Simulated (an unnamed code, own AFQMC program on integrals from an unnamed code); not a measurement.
# The nickel atom (triplet): AFQMC on the coupled-cluster ladder, def2-TZVP, part 2 of 2

unnamed code, Gaussian basis, and an in-house AFQMC program on its integrals; all values are calculated; def2-TZVP, frozen cores. Earlier steps stand in the parts before.

## 9. CCSDT(Q) on UHF

in.yaml reads:

```yaml
crystal:
  periodic: [false, false, false]
  atoms:
    - {symbol: Ni, position_ang: [0.000000, 0.000000, 0.000000]}
basis:
  gaussian: {orbitals: def2-TZVP}
magnetization: {spin_polarized: true, initial_magnetization: 2}
correlation: {method: ccsdt_q, electrons: outside_noble_gas}
```

Run with:

```bash
$ dft run in.yaml --threads 1 --pin off --events-out ev --progress --plain --max-ram 16896MiB --backend cuda --devices 0, --max-vram 18GiB
```

Log, cut to the lines that bear on the results:

```text
Functional definition: HF
  name "HF"
  cite "Fock, Z. Phys. 61, 126 (1930) doi:10.1007/BF01340294"
  parent pbe
[...]
453 factors; integrals over basis functions are off by at most 3.8e-8 eV
[...]
mean field -41003.37379613 eV, -1506.8461939226 hartree, gradient 4.1e-6 eV, S^2 2.004940; 25 other end points of the search recorded, 0 dependent functions left out
determinant -41003.37379613 eV, -1506.8461939226 hartree, with singles and doubles -41010.37393021 eV, -1507.1034441055 hartree
determinant -41002.91025015 eV, -1506.8291589223 hartree, with singles and doubles -41010.05451653 eV, -1507.0917058693 hartree
determinant -41002.00238367 eV, -1506.7957954443 hartree, with singles and doubles -41010.08125817 eV, -1507.0926886062 hartree
determinant -41002.00235808 eV, -1506.7957945039 hartree, with singles and doubles -41010.08118600 eV, -1507.0926859540 hartree
[...]
determinant -41002.00235808 eV, -1506.7957945039 hartree, with singles and doubles -41010.08389728 eV, -1507.0927855919 hartree
determinant -41002.00226203 eV, -1506.7957909743 hartree, with singles and doubles -41010.08358723 eV, -1507.0927741976 hartree
determinant -41002.00223689 eV, -1506.7957900505 hartree, with singles and doubles -41010.08347290 eV, -1507.0927699962 hartree
9 core orbitals not correlated: weight in the atoms' cores, before any rotation towards them, 1.000 or more for the frozen orbitals, at most 0.000 for the correlated occupied ones
reference -41003.37379613 eV, -1506.8461939226 hartree; 6, 4 occupied and 30, 32 virtual orbitals, 453 factors
second order -6.99885177 eV of doubles, -0.00000000 eV of singles
cycle   1  -6.72657457 eV  change    2.7e-1 eV  update   8.6e-2
[...]
cycle  19  -7.17986669 eV  change   -4.9e-7 eV  update   3.5e-7
perturbative correction -0.00284345 eV, -0.0001044950 hartree
Total energy: -41010.55650627 eV, -1507.1101536519 hartree
```

Wall time 33 s (1 × NVIDIA H100 80GB HBM3 with 1 thread of AMD EPYC 7R13 (Zen 3), shared host); peak host memory 0.81 GiB.

From the report: ⟨S²⟩ of the determinant 2.005 (pure triplet: 2.00); correlation -7.1827 eV; T1 0.019; largest double amplitude 0.13.

## 10. Phaseless AFQMC, CISD trial on UHF

It reads the integrals that the CCSD(T) run on this determinant wrote.

Run with:

```bash
$ afqmc ham --method phaseless --trial cisd --walkers 4000 --populations 20 --least-time 60 --time-step 0.005 --steps-per-block 50 --equilibration-blocks 40 --max-blocks 4000 --target-error 0.00011 --factor-cut 1e-05 --start spin_pure --seed 8571 --release-times 0.24,0.5,1,1.5 --release-step 0.02 --release-every 3 --taylor-order 6
```

Log:

```text
orbitals 36  electrons 6 4  factors 268 of 302
reference energy -1506.84619391 Eh
CCSD correlation -0.25728307 Eh in 11 cycles, weight of the determinant in the CISD state 0.9123
energy of the start -1507.103423 Eh
 block  time / (1/Eh)  mean weight  energy / Eh
     1     0.250  0.9999  -1507.103630
     2     0.500  0.9999  -1507.105414
     3     0.750  1.0001  -1507.106854
     4     1.000  1.0000  -1507.107090
     5     1.250  0.9999  -1507.108197
     6     1.500  0.9999  -1507.108237
     7     1.750  1.0000  -1507.108496
     8     2.000  1.0005  -1507.108760
     9     2.250  0.9997  -1507.108904
    10     2.500  1.0002  -1507.108855
    11     2.750  1.0003  -1507.108863
    13     3.250  0.9995  -1507.109858
    15     3.750  0.9999  -1507.109480
    17     4.250  1.0001  -1507.110287
    19     4.750  1.0000  -1507.110630
    21     5.250  0.9997  -1507.110352
    23     5.750  1.0009  -1507.109326
    25     6.250  1.0005  -1507.109603
    27     6.750  1.0002  -1507.110454
    29     7.250  0.9994  -1507.109179
    31     7.750  1.0000  -1507.109887
    33     8.250  1.0000  -1507.110056
    35     8.750  1.0004  -1507.110437
    37     9.250  0.9998  -1507.109959
    39     9.750  1.0000  -1507.109501
    41    10.250  1.0000  -1507.109392
    43    10.750  0.9995  -1507.109009
    45    11.250  0.9998  -1507.109551
    47    11.750  0.9998  -1507.110113
    49    12.250  0.9997  -1507.109780
    51    12.750  1.0007  -1507.110073
    53    13.250  0.9998  -1507.110388
    55    13.750  0.9997  -1507.109537
    57    14.250  0.9996  -1507.110267
    59    14.750  0.9996  -1507.109566
    61    15.250  1.0002  -1507.109567
    63    15.750  1.0001  -1507.109110
    65    16.250  0.9990  -1507.109013
    67    16.750  0.9999  -1507.109495
    69    17.250  0.9998  -1507.109539
    71    17.750  0.9997  -1507.108956
    73    18.250  1.0001  -1507.109900
    75    18.750  0.9996  -1507.109808
    77    19.250  0.9997  -1507.109542
    79    19.750  0.9998  -1507.108646
    81    20.250  1.0004  -1507.109134
    83    20.750  0.9988  -1507.109468
    85    21.250  0.9995  -1507.110357
    87    21.750  1.0005  -1507.109781
    89    22.250  1.0003  -1507.109803
error from the spread of 20 populations
released: time / (1/Eh)  energy / Eh  error  mean overlap
  0.24  -1507.109757  0.000095  0.9976
  0.50  -1507.109731  0.000130  0.9966
  1.00  -1507.109890  0.000105  0.9949
  1.50  -1507.108682  0.001711  0.9872
energy -1507.109551 +/- 0.000089 Eh
```

Energy -41010.5401 ± 0.0024 eV. Caveats: constraint bias not in the error.

## 11. Phaseless AFQMC, single-determinant trial on UHF

It reads the integrals that the CCSD(T) run on this determinant wrote.

Run with:

```bash
$ afqmc ham --method phaseless --trial hf --walkers 4000 --populations 20 --least-time 40 --time-step 0.005 --steps-per-block 20 --equilibration-blocks 160 --max-blocks 4000 --target-error 0.00057 --factor-cut 1e-05 --start spin_pure --seed 32 --taylor-order 6
```

Log:

```text
orbitals 36  electrons 6 4  factors 268 of 302
reference energy -1506.84619391 Eh
CCSD correlation -0.25728307 Eh in 11 cycles, weight of the determinant in the CISD state 0.9123
energy of the start -1506.846259 Eh
 block  time / (1/Eh)  mean weight  energy / Eh
     1     0.100  1.0026  -1506.975000
     2     0.200  1.0027  -1507.027615
     3     0.300  1.0023  -1507.048401
     4     0.400  1.0013  -1507.061133
     5     0.500  1.0013  -1507.066293
     6     0.600  1.0011  -1507.070673
     7     0.700  1.0004  -1507.074817
     8     0.800  1.0009  -1507.082241
     9     0.900  1.0000  -1507.083757
    10     1.000  1.0003  -1507.088541
    17     1.700  0.9998  -1507.093597
    25     2.500  0.9997  -1507.099299
    33     3.300  1.0000  -1507.105194
    41     4.100  1.0000  -1507.112555
    49     4.900  0.9996  -1507.101265
    57     5.700  0.9997  -1507.105453
    65     6.500  1.0001  -1507.107207
    73     7.300  1.0001  -1507.109218
    81     8.100  0.9998  -1507.110164
    89     8.900  1.0001  -1507.117855
    97     9.700  0.9996  -1507.111249
   105    10.500  0.9999  -1507.109742
   113    11.300  0.9998  -1507.113112
   121    12.100  0.9998  -1507.105709
   129    12.900  0.9997  -1507.109580
   137    13.700  0.9996  -1507.107905
   145    14.500  1.0001  -1507.104962
   153    15.300  0.9997  -1507.107433
   161    16.100  1.0000  -1507.108498
   169    16.900  0.9999  -1507.105034
   177    17.700  1.0004  -1507.103059
   185    18.500  0.9995  -1507.104804
   193    19.300  0.9998  -1507.105676
   201    20.100  1.0004  -1507.104016
   209    20.900  1.0008  -1507.103465
   217    21.700  1.0003  -1507.104996
   225    22.500  0.9996  -1507.106164
   233    23.300  0.9988  -1507.102305
   241    24.100  1.0006  -1507.107677
   249    24.900  1.0003  -1507.102450
   257    25.700  0.9998  -1507.099563
   265    26.500  1.0000  -1507.106441
   273    27.300  0.9998  -1507.103890
   281    28.100  1.0002  -1507.102753
   289    28.900  1.0000  -1507.102567
   297    29.700  1.0005  -1507.106449
   305    30.500  1.0001  -1507.104594
   313    31.300  1.0000  -1507.103762
   321    32.100  0.9995  -1507.102667
error from the spread of 20 populations
energy -1507.104706 +/- 0.000572 Eh
```

Energy -41010.4083 ± 0.0156 eV. Caveats: constraint bias not in the error.

## 12. Free-projection AFQMC, CISD trial on UHF

It reads the integrals that the CCSD(T) run on this determinant wrote.

Run with:

```bash
$ afqmc ham --method free --trial cisd --walkers 4000 --time-step 0.03 --max-blocks 4000 --target-error 0.00023 --factor-cut 1e-05 --seed 6318 --times 0,0.21,0.42,0.81,1.2,1.8,2.4,3 --taylor-order 8
```

Log:

```text
orbitals 36  electrons 6 4  factors 268 of 302
reference energy -1506.84619391 Eh
CCSD correlation -0.25728307 Eh in 11 cycles, weight of the determinant in the CISD state 0.9123
repeat  energy at the last time / Eh  error
    10  -1507.109822  0.000197
    20  -1507.109820  0.000127
    30  -1507.109882  0.000108
time / (1/Eh)  energy / Eh  error  mean overlap
  0.00  -1507.103382  0.000057  1.0961
  0.21  -1507.107345  0.000062  1.0960
  0.42  -1507.108566  0.000056  1.0939
  0.81  -1507.109224  0.000073  1.0936
  1.20  -1507.109626  0.000064  1.0956
  1.80  -1507.109907  0.000074  1.0926
  2.40  -1507.109875  0.000083  1.0928
  3.00  -1507.109870  0.000105  1.0892
energy -1507.109870 +/- 0.000105 Eh
```

Energy -41010.5488 ± 0.0029 eV. Caveats: remainder of the start not in the error.

## 13. All levels side by side

On the UHF determinant, counted from CCSDT(Q) (a yardstick, not exact):

```tsv
level	energy (eV)	from CCSDT(Q) (kcal/mol)	statistical error (kcal/mol)
HF	-41003.3738	+165.64	
MP2	-41010.3726	+4.24	
CCSD	-41010.3748	+4.19	
CCSD(T)	-41010.5478	+0.20	
CCSDT(Q)	-41010.5565	0.00	
Phaseless AFQMC, CISD trial, step 0.005, 4000 walkers	-41010.5401	+0.38	0.06
Phaseless AFQMC, single-determinant trial, step 0.005, 4000 walkers	-41010.4083	+3.42	0.36
Free-projection AFQMC, CISD trial, step 0.03, 4000 walkers	-41010.5488	+0.18	0.07
```

The functionals' totals stand on their own zeros and serve differences with other points: PBE -41035.821 eV; r2SCAN -41041.719 eV; PBE0 -41035.848 eV; B3LYP -41043.687 eV; wB97M-V -41039.925 eV; B2PLYP -41033.804 eV.

## 14. Results

What follows sums up all 2 parts.

```
                                                      quantity                  value
                                  CCSD(T) on UHF from CCSDT(Q)         +0.20 kcal/mol
              Phaseless AFQMC, CISD trial on UHF from CCSDT(Q)  +0.38 ± 0.06 kcal/mol
Phaseless AFQMC, single-determinant trial on UHF from CCSDT(Q)  +3.42 ± 0.36 kcal/mol
        Free-projection AFQMC, CISD trial on UHF from CCSDT(Q)  +0.18 ± 0.07 kcal/mol
```

What this shows: On UHF the phaseless walk with the CISD trial lies +0.38 kcal/mol from CCSDT(Q), 7 times its error bar. A single-determinant trial moves the result by +3.04 kcal/mol. Free projection has no constraint; at the last time it gives +0.18 ± 0.07 kcal/mol, and from a start that isn't spin pure other spins can mix in. Error bars are statistical and leave out the constraint, the time step and what remains of the start.
